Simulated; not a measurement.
# YRh: response to strain

YRh is deformed so: equal xx and yy strain of -2 %. What stress and forces result, by LAPW, PAW and all-electron datasets made for the crystal?

Computed with an electronic-structure code (DFT PBEsol, scalar-relativistic, unless a step's input says otherwise).

## Step 1: The starting structure

It takes space group Pm-3m (No. 221, cubic). The conventional cell has a = 3.407 Å, b = 3.407 Å, c = 3.407 Å, α = 90.00°, β = 90.00°, γ = 90.00°. Y (site symmetry m-3m) has 8 Rh at 2.95 Å as nearest neighbours. Rh (site symmetry m-3m) is surrounded by 8 Y at 2.95 Å.

Coordinates:

```
Y Rh
1.0
     3.40700    0.00000    0.00000
     0.00000    3.40700    0.00000
     0.00000    0.00000    3.40700
Y Rh
1 1
Direct
  0.50000 0.50000 0.50000
  0.00000 0.00000 0.00000
```

Atoms are numbered in the order of the input: Y1, Rh2.

## Step 2: The deformed structure

Space group Pm-3m before, P4/mmm after.

## Step 3: Full-potential LAPW

Input file input.yaml:

```yaml
crystal:
  lattice:
    - [3.33886, 0.0, 0.0]
    - [0.0, 3.33886, 0.0]
    - [0.0, 0.0, 3.407]
  atoms:
    - { symbol: "Y", position: [0.5, 0.5, 0.5] }
    - { symbol: Rh, position: [0.0, 0.0, 0.0] }
kpoints:
  mp_grid: { grid: [11, 11, 11] }
  band_path:
    path:
      - [0.0, 0.0, 0.0]
      - [0.0, 0.5, 0.0]
      - [0.5, 0.5, 0.0]
      - [0.0, 0.0, 0.0]
      - [0.0, 0.0, 0.5]
      - [0.0, 0.5, 0.5]
      - [0.5, 0.5, 0.5]
      - [0.0, 0.0, 0.5]
      - [0.0, 0.5, 0.0]
    npoints: 5
scf:
  occupations: { method: fermi_dirac, width: 0.05 }
hamiltonian:
  xc: pbesol
  pseudopotentials: { kind: all_electron, lapw: { basis_error: 0.001 } }
output:
  forces: true
  stress: true
  eigenvalues: true
```

Command:

```
> dft run input.yaml --threads 1 --pin off --max-ram 3072MiB --backend cpu --events-out ev --progress --plain --runs-dir out
```

Log:

```text
LAPW: plane waves up to 7.502 Å⁻¹, error target 1.0e-3 eV per atom; small_component_spin mean_spin; Y in spheres of 1.404 Å, 29 of its electrons in bands, Dirac shells []; Rh in spheres of 1.507 Å, 17 of its electrons in bands, Dirac shells []
Engine: dft
Pseudopotentials: kind: all_electron
Pseudopotential: Y, LAPW, valence charge 29, Koelling and Harmon's equation, gaussian nucleus
Pseudopotential: Rh, LAPW, valence charge 17, Koelling and Harmon's equation, gaussian nucleus
Functional definition: PBEsol
  exchange = pbesol_x
  correlation = pbesol_c
Crystal: 2 atoms, lattice volume = 37.981 Å³
Basis set: ecut = 214.4435707756142 eV, 253 PW (Γ), exchange–correlation at level 2
Bands: 28, of which v1, the nominal top of the filled ones, is band 23 counted from 1 (22 counted from 0)
Symmetry: 16 space group operations
Space group: P4/mmm (ITA 123), of the structure as read, at distance tolerance 3.4e-5 Å
k-points: 126 of 1331
Non-local potential: Y, projectors of the file, none
Non-local potential: Rh, projectors of the file, none
Initial density: superposition of atomic densities (chi_scale 0.1, normalization cell, long waves kept (reshape's long-wave potential 0.00 eV rms))
Initial wavefunctions: plane waves of lowest kinetic energy (no species holds an atomic orbital)
Functional: x = pbesol(κ = 0.804, μ = 0.12345679012345678), c = pbesol(β = 0.046)
iter 1 solved again at ethr=3.68e-4 eV; its pass at ethr=1.00e-1 eV (dr2=1.69e-1 eV) is discarded
SCF iter   1: F=—  HF=-222191.015192 eV  |F-HF|=—  |Δ(HF+E_count)|=         —  Δρ=2.39e-2  dr2=1.70e-1  ethr=3.68e-4  ⟨swp⟩=2.5  Hψ=23754  notcnv=0
preconditioner: auto → Kerker (q_TF=auto, 2.817 Å⁻¹)  [metal: Δε(μ)=0.004 eV  Ē_g=12.048 eV  σ=0.050 eV  W_gap=0.02  n_scr=18 (ndim 8)  ℏωp=25.6 eV  f_vac=0.000  D(μ)=0.59/eV (n_scr^D=0)]
SCF iter   2: F=—  HF=-222191.966035 eV  |F-HF|=—  |Δ(HF+E_count)|=   9.51e-1  Δρ=5.11e-2  dr2=2.00e0  ethr=3.68e-4  ⟨swp⟩=3.0  Hψ=12088  notcnv=0  recentre
SCF iter   3: F=—  HF=-222190.575367 eV  |F-HF|=—  |Δ(HF+E_count)|=    1.39e0  Δρ=1.48e-2  dr2=1.64e-1  ethr=3.68e-4  ⟨swp⟩=3.0  Hψ=11607  notcnv=0
iter 4 solved again at ethr=2.55e-5 eV; its pass at ethr=3.56e-4 eV (dr2=1.17e-2 eV) is discarded
SCF iter   4: F=—  HF=-222190.535497 eV  |F-HF|=—  |Δ(HF+E_count)|=         —  Δρ=6.14e-3  dr2=1.17e-2  ethr=2.55e-5  ⟨swp⟩=2.0  Hψ=17455  notcnv=0
the basis was enlarged: its passes take 854.1 KiB over the memory plan, 1 of 1 planned eigensolver slots
SCF iter   5: F=—  HF=-222190.523272 eV  |F-HF|=—  |Δ(HF+E_count)|=   1.22e-2  Δρ=2.96e-3  dr2=5.21e-3  ethr=2.55e-5  ⟨swp⟩=2.0  Hψ=10598  notcnv=0
SCF iter   6: F=—  HF=-222190.523544 eV  |F-HF|=—  |Δ(HF+E_count)|=   2.72e-4  Δρ=2.91e-3  dr2=7.35e-3  ethr=1.13e-5  ⟨swp⟩=2.0  Hψ=10411  notcnv=0
SCF iter   7: F=—  HF=-222190.521800 eV  |F-HF|=—  |Δ(HF+E_count)|=   1.74e-3  Δρ=1.50e-3  dr2=1.93e-3  ethr=1.13e-5  ⟨swp⟩=2.0  Hψ=9483  notcnv=0
SCF iter   8: F=—  HF=-222190.521169 eV  |F-HF|=—  |Δ(HF+E_count)|=   6.32e-4  Δρ=2.33e-4  dr2=4.11e-5  ethr=4.19e-6  ⟨swp⟩=2.0  Hψ=10582  notcnv=0
SCF iter   9: F=—  HF=-222190.521158 eV  |F-HF|=—  |Δ(HF+E_count)|=   1.09e-5  Δρ=4.68e-5  dr2=1.30e-6  ethr=8.93e-8  ⟨swp⟩=2.0  Hψ=10618  notcnv=0
SCF iter  10: F=—  HF=-222190.521157 eV  |F-HF|=—  |Δ(HF+E_count)|=   3.67e-7  Δρ=1.37e-5  dr2=7.83e-8  ethr=2.83e-9  ⟨swp⟩=2.0  Hψ=10619  notcnv=0
SCF iter  11: F=-222190.521157 eV  HF=-222190.521157 eV  |F-HF|=2.91e-11  |Δ(HF+E_count)|=   3.89e-8  Δρ=5.47e-6  dr2=1.18e-8  ethr=1.70e-10  ⟨swp⟩=2.0  Hψ=10618  notcnv=0
SCF 1 converged in 11 iterations: F = -222190.521157 eV  dr2 = 1.18e-8
NSCF: frozen V_eff on 41 k-points
SCF converged after 11 iterations
Free energy (F): -222190.521157 eV
Harris-Foulkes:  -222190.521157 eV  (|F-HF|=2.91e-11)
Internal energy: -222190.516051 eV  (E = F + TS)
E sigma→0 (E₀):  -222190.518604 eV
Entropy (-TS):   -0.005106 eV (-2.553 meV/atom)
Fermi energy:    18.336326 eV
--- Per-component energies (eV) ---
  E_band       = -3686.134483
  E_kinetic    = 230481.607817
  E_xc         = -6648.842849
  E_electrostatic = -446023.281019  (all electrons and nuclei)
  E_smearing   = -0.005106  (= −TS)
  E_closure    = 0.000000  (closes the sum)
  E_atoms      = -222175.808540  (free atoms, spherical and without spin; not in F)
  Σ components = -222190.521157   (vs F -222190.521157, Δ=0.00e0)
  Basis errors (estimates in eV, not in F): energy 2.2e-4 per atom: plane waves 1.8e-4 (9.6e-5 summed), levels above the bands 1.8e-56, relativity 1.5e-8, radial functions 3.3e-5, core shells 1.4e-6; eigenvalues (radial functions only) 2.0e-6; not estimated: angular momenta, meshes, grids; target (lapw.basis_error) 1.0e-3; muffin-tin radii Y 1.404 Å, Rh 1.507 Å
--- Forces (eV/Å), atoms counted from 1 ---
  atom   1  Y      0.00000000     0.00000000     0.00000000
  atom   2  Rh     0.00000000    -0.00000000     0.00000000
  max |Σ_I F_I| component: 1.82e-30 eV/Å
--- Stress (GPa, compression-positive) ---
        3.156295       0.000000       0.000000
        0.000000       3.156295       0.000000
        0.000000       0.000000       0.996911
  P = ⅓ Tr σ = 2.4365 GPa (24.365 kbar)
--- Band table (eV; the first three rows and the last of 126) ---
  k-point 0: bands = ["-343.6575", "-261.6066", "-261.6066", "-261.6030", "-126.4836", "-126.4803", "-126.4769", "-126.4741", "-126.4741", "-59.6756", "-27.6196", "-27.5990", "-27.5990", "-23.6055", "-3.4517", "-3.4255", "-3.4255", "12.3039", "14.1609", "14.2033", "16.5374", "16.5374", "16.6535", "20.4987", "20.7008", "24.4902", "24.4902", "24.5189"]
  k-point 1: bands = ["-343.6575", "-261.6066", "-261.6066", "-261.6030", "-126.4836", "-126.4803", "-126.4769", "-126.4741", "-126.4741", "-59.6755", "-27.6229", "-27.5987", "-27.5987", "-23.6007", "-3.5008", "-3.4235", "-3.4235", "12.4664", "14.2640", "14.2703", "16.5278", "16.5278", "16.6776", "20.3578", "20.7279", "23.8212", "23.8212", "24.4473"]
  k-point 2: bands = ["-343.6575", "-261.6066", "-261.6066", "-261.6030", "-126.4836", "-126.4803", "-126.4769", "-126.4741", "-126.4741", "-59.6752", "-27.6317", "-27.5981", "-27.5981", "-23.5876", "-3.6300", "-3.4179", "-3.4179", "12.9308", "14.4386", "14.5690", "16.5057", "16.5057", "16.7440", "19.9745", "20.7143", "22.7751", "22.7751", "24.2564"]
  k-point 125: bands = ["-343.6575", "-261.6066", "-261.6066", "-261.6030", "-126.4836", "-126.4803", "-126.4769", "-126.4741", "-126.4741", "-59.6705", "-27.6424", "-27.6306", "-27.6305", "-23.4541", "-3.9355", "-3.9345", "-3.8539", "15.6925", "15.8024", "15.8233", "16.9379", "17.0368", "17.1995", "17.9157", "18.0264", "23.8006", "25.0206", "25.1524"]
```

Run time: 34 s. Hardware: 1 thread of Arm Neoverse V2, shared host; peak memory 0.52 GiB.

This run gives: pressure 2.44 GPa; no gap.

## Step 4: PAW with frozen cores

Input file input.yaml:

```yaml
crystal:
  lattice:
    - [3.33886, 0.0, 0.0]
    - [0.0, 3.33886, 0.0]
    - [0.0, 0.0, 3.407]
  atoms:
    - { symbol: "Y", position: [0.5, 0.5, 0.5] }
    - { symbol: Rh, position: [0.0, 0.0, 0.0] }
kpoints:
  mp_grid: { grid: [11, 11, 11] }
scf:
  occupations: { method: fermi_dirac, width: 0.05 }
hamiltonian:
  xc: pbesol
  pseudopotentials: { kind: paw }
output:
  forces: true
  stress: true
  eigenvalues: true
  efg: { contact_densities: true }
  write_density: true
  write_potential: true
  elf: true
  volumetric_format: npy
```

Command:

```
> dft run input.yaml --threads 1 --pin off --max-ram 3072MiB --backend cpu --events-out ev --progress --plain --runs-dir out
```

Log:

```text
Y, Rh: output.efg is read without spin–orbit coupling, which moves field gradients at and beside such atoms by some per cent and up to a factor of two; PAW files take it under magnetization.noncollinear and magnetization.spin_orbit
[... 1 set-up line as earlier in the session ...]
Pseudopotentials: kind: paw
Pseudopotential: Y, paw, valence charge 11, recommended cutoff 420 eV (normal)
Pseudopotential: Rh, paw, valence charge 17, recommended cutoff 420 eV (normal)
[... 3 set-up lines as earlier in the session ...]
Crystal: 2 atoms, lattice volume = 37.981 Å³
Basis set: ecut = 420 eV, 739 PW (Γ), exchange–correlation on 48×48×48 points (8 copies of the dense FFT grid, shifted against one another)
Bands: 18, of which v1, the nominal top of the filled ones, is band 14 counted from 1 (13 counted from 0)
[... 2 set-up lines as earlier in the session ...]
k-points: 126 of 1331
Non-local potential: Y, projectors of the file, l = 0: 3, l = 1: 2, l = 2: 2, l = 3: 1
Non-local potential: Rh, projectors of the file, l = 0: 3, l = 1: 2, l = 2: 2, l = 3: 1
PAW form: soft (Blöchl's): semilocal exchange-correlation on the pseudo side does not see the compensation charge
PAW frozen core: Y, regenerated for the run's functional, and the local potential with it (the file was generated under x = pbe(κ = 0.804, μ = 0.2195149727645171), c = pbe(β = 0.06672455060314922))
PAW frozen core: Rh, regenerated for the run's functional, and the local potential with it (the file was generated under x = pbe(κ = 0.804, μ = 0.2195149727645171), c = pbe(β = 0.06672455060314922))
PAW one-centre angular grid: Y, 590 points (default); XC on 64 Gauss nodes
PAW one-centre angular grid: Rh, 590 points (default); XC on 64 Gauss nodes
Initial density: superposition of atomic densities (neutral atoms: chi_scale 0, normalization atom), corrected by the library's trained network
Initial wavefunctions: pseudopotential atomic-orbital guess
[... 1 set-up line as earlier in the session ...]
SCF iter   1: F=—  HF=-10135.439016 eV  |F-HF|=—  |Δ(HF+E_count)|=         —  Δρ=1.07e-2  dr2=5.92e-2  ethr=1.77e-3  ⟨swp⟩=4.7  Hψ=9502  notcnv=0
preconditioner: auto → none  [metal: Δε(μ)=0.089 eV  Ē_g=11.568 eV  σ=0.050 eV  W_gap=0.40  n_scr=6 (ndim 8)  ℏωp=25.6 eV  f_vac=0.000  D(μ)=0.58/eV (n_scr^D=0)  sad-step TF]
SCF iter   2: F=—  HF=-10135.435037 eV  |F-HF|=—  |Δ(HF+E_count)|=   3.98e-3  Δρ=6.04e-3  dr2=2.16e-2  ethr=2.11e-4  ⟨swp⟩=1.0  Hψ=3281  notcnv=0
SCF iter   3: F=—  HF=-10135.432295 eV  |F-HF|=—  |Δ(HF+E_count)|=   2.74e-3  Δρ=7.65e-4  dr2=2.00e-4  ethr=7.71e-5  ⟨swp⟩=1.8  Hψ=2402  notcnv=0
SCF iter   4: F=—  HF=-10135.432291 eV  |F-HF|=—  |Δ(HF+E_count)|=   3.76e-6  Δρ=1.72e-4  dr2=6.86e-6  ethr=7.15e-7  ⟨swp⟩=2.0  Hψ=2946  notcnv=0
SCF iter   5: F=—  HF=-10135.432305 eV  |F-HF|=—  |Δ(HF+E_count)|=   1.37e-5  Δρ=2.22e-5  dr2=8.49e-8  ethr=2.45e-8  ⟨swp⟩=2.5  Hψ=3634  notcnv=0
SCF iter   6: F=-10135.432305 eV  HF=-10135.432305 eV  |F-HF|=8.84e-10  |Δ(HF+E_count)|=   1.31e-8  Δρ=4.02e-6  dr2=2.43e-9  ethr=3.03e-10  ⟨swp⟩=5.2  Hψ=13314  notcnv=0
SCF 1 converged in 6 iterations: F = -10135.432305 eV  dr2 = 2.43e-9
SCF converged after 6 iterations
Free energy (F): -10135.432305 eV
Harris-Foulkes:  -10135.432305 eV  (|F-HF|=8.84e-10)
Internal energy: -10135.427194 eV  (E = F + TS)
E sigma→0 (E₀):  -10135.429749 eV
Entropy (-TS):   -0.005111 eV (-2.555 meV/atom)
Fermi energy:    16.278597 eV
--- Per-component energies (eV) ---
  E_band       = -222.049701
  E_kinetic    = 884.023523
  E_local      = -2498.142181  (includes V_loc(G=0)·N_el)
  E_nonlocal   = 411.137928
  E_hartree    = 894.374801
  E_xc         = -394.253970
  E_vxc        = -478.682549  (∫ρ·V_xc dr)
  E_paw        = -6298.982137  (= ΣΔE_a)
  E_vpaw       = -329.137732  (= ΣTr[D̂ρ^β])
  E_aug_tail   = 0.000860  (compensation charges beyond the density's cutoff)
  E_ewald      = -3134.010990
  E_core_change = 0.424972  (= ΣΔE_core)
  E_smearing   = -0.005111  (= −TS)
  E_closure    = 0.000000  (closes the sum)
  Σ components = -10135.432305   (vs F -10135.432305, Δ=0.00e0)
--- Forces (eV/Å), atoms counted from 1 ---
  atom   1  Y      0.00000000    -0.00000000     0.00000000
  atom   2  Rh     0.00000000     0.00000000     0.00000000
  max |Σ_I F_I| component: 1.58e-29 eV/Å
--- Stress (GPa, compression-positive) ---
        3.155705       0.000000       0.000000
        0.000000       3.155705       0.000000
        0.000000       0.000000       0.994554
  P = ⅓ Tr σ = 2.4353 GPa (24.353 kbar)
--- PAW observables at the nuclei: V_zz in 10²¹ V/m², potentials from the cell's mean, atoms counted from 1 ---
  atom   1  Y  V_zz =    -1.135037   η = 0.0000   by run symmetry: allowed
            electrostatic potential = -5722.971395 V   contact ρ = 443168.024142 e/Å³
  atom   2  Rh V_zz =    +1.944447   η = 0.0000   by run symmetry: allowed
            electrostatic potential = -7023.994217 V   contact ρ = 788688.342775 e/Å³
--- Band table (eV; the first three rows and the last of 126) ---
  k-point 0: bands = ["-61.7337", "-29.6831", "-29.6619", "-29.6619", "-25.6623", "-5.5093", "-5.4832", "-5.4832", "10.2455", "12.1039", "12.1464", "14.4798", "14.4798", "14.5960", "18.4393", "18.6415", "22.4302", "22.4302"]
  k-point 1: bands = ["-61.7336", "-29.6864", "-29.6616", "-29.6616", "-25.6575", "-5.5584", "-5.4811", "-5.4811", "10.4081", "12.2072", "12.2133", "14.4702", "14.4702", "14.6202", "18.2989", "18.6686", "21.7625", "21.7625"]
  k-point 2: bands = ["-61.7333", "-29.6951", "-29.6610", "-29.6610", "-25.6444", "-5.6877", "-5.4756", "-5.4756", "10.8728", "12.3818", "12.5119", "14.4482", "14.4482", "14.6866", "17.9165", "18.6553", "20.7175", "20.7175"]
  k-point 125: bands = ["-61.7286", "-29.7059", "-29.6934", "-29.6934", "-25.5107", "-5.9933", "-5.9923", "-5.9117", "13.6354", "13.7452", "13.7660", "14.8807", "14.9796", "15.1425", "15.8577", "15.9686", "21.7414", "22.9623"]
```

Wall time 6.7 s (1 thread of Arm Neoverse V2, shared host); peak memory 0.41 GiB.

This run gives: pressure 2.44 GPa; no gap; Vzz Y1 -1.14 (η = 0.00), Rh2 1.94 (η = 0.00) (10²¹ V/m²).

Density in a lattice plane of the grid's cell (edges 3.34 and 3.41 Å, at 0.000 of the third edge), which holds Rh.

Values in e/Å³, 12 rows by 12 columns:
```
11.53  9.10  4.44  1.30  0.41  0.22  0.19  0.22  0.41  1.30  4.44  9.10
 5.36  4.25  2.05  0.70  0.32  0.20  0.18  0.20  0.32  0.70  2.05  4.25
 1.57  1.25  0.71  0.38  0.23  0.17  0.15  0.17  0.23  0.38  0.71  1.25
 0.40  0.37  0.29  0.22  0.17  0.14  0.13  0.14  0.17  0.22  0.29  0.37
 0.22  0.21  0.19  0.17  0.14  0.12  0.12  0.12  0.14  0.17  0.19  0.21
 0.18  0.17  0.17  0.15  0.13  0.11  0.11  0.11  0.13  0.15  0.17  0.17
 0.22  0.21  0.19  0.17  0.14  0.12  0.12  0.12  0.14  0.17  0.19  0.21
 0.40  0.37  0.29  0.22  0.17  0.14  0.13  0.14  0.17  0.22  0.29  0.37
 1.57  1.25  0.71  0.38  0.23  0.17  0.15  0.17  0.23  0.38  0.71  1.25
 5.36  4.25  2.05  0.70  0.32  0.20  0.18  0.20  0.32  0.70  2.05  4.25
11.53  9.10  4.44  1.30  0.41  0.22  0.19  0.22  0.41  1.30  4.44  9.10
15.20 11.66  5.65  1.66  0.46  0.23  0.20  0.23  0.46  1.66  5.65 11.66
```
Columns run along the first of these edges and rows up along the second, over one cell in 12 and 12 even steps from the bottom left corner. Atoms in the plane (fractional): Rh at (0.00, 0.00).

ELF in the same plane.

Ten even steps from '0' (0.09) to '9' (0.78):
```
999986421233433212468999
999875322234443222357899
888764322334443322346788
666543222334443322234566
433332233333333333223333
222222333332223333322222
122223333221112233332222
223333332110001123333332
333443322100000122334433
444444321100000112344444
333443322100000122334433
223333332110001123333332
122223333221112233332222
222222333332223333322222
433332233333333333223333
666543222334443322234566
888764322334443322346788
999875322234443222357899
999986421233433212468999
999986421233433212468999
```
Columns run along the first of these edges and rows up along the second, over one cell in 24 and 20 even steps from the bottom left corner. Atoms in the plane (fractional): Rh at (0.00, 0.00).

Both are smooth fields of the valence electrons: close to the nuclei they are not physical.

(Part 1 of 2 ends here.)
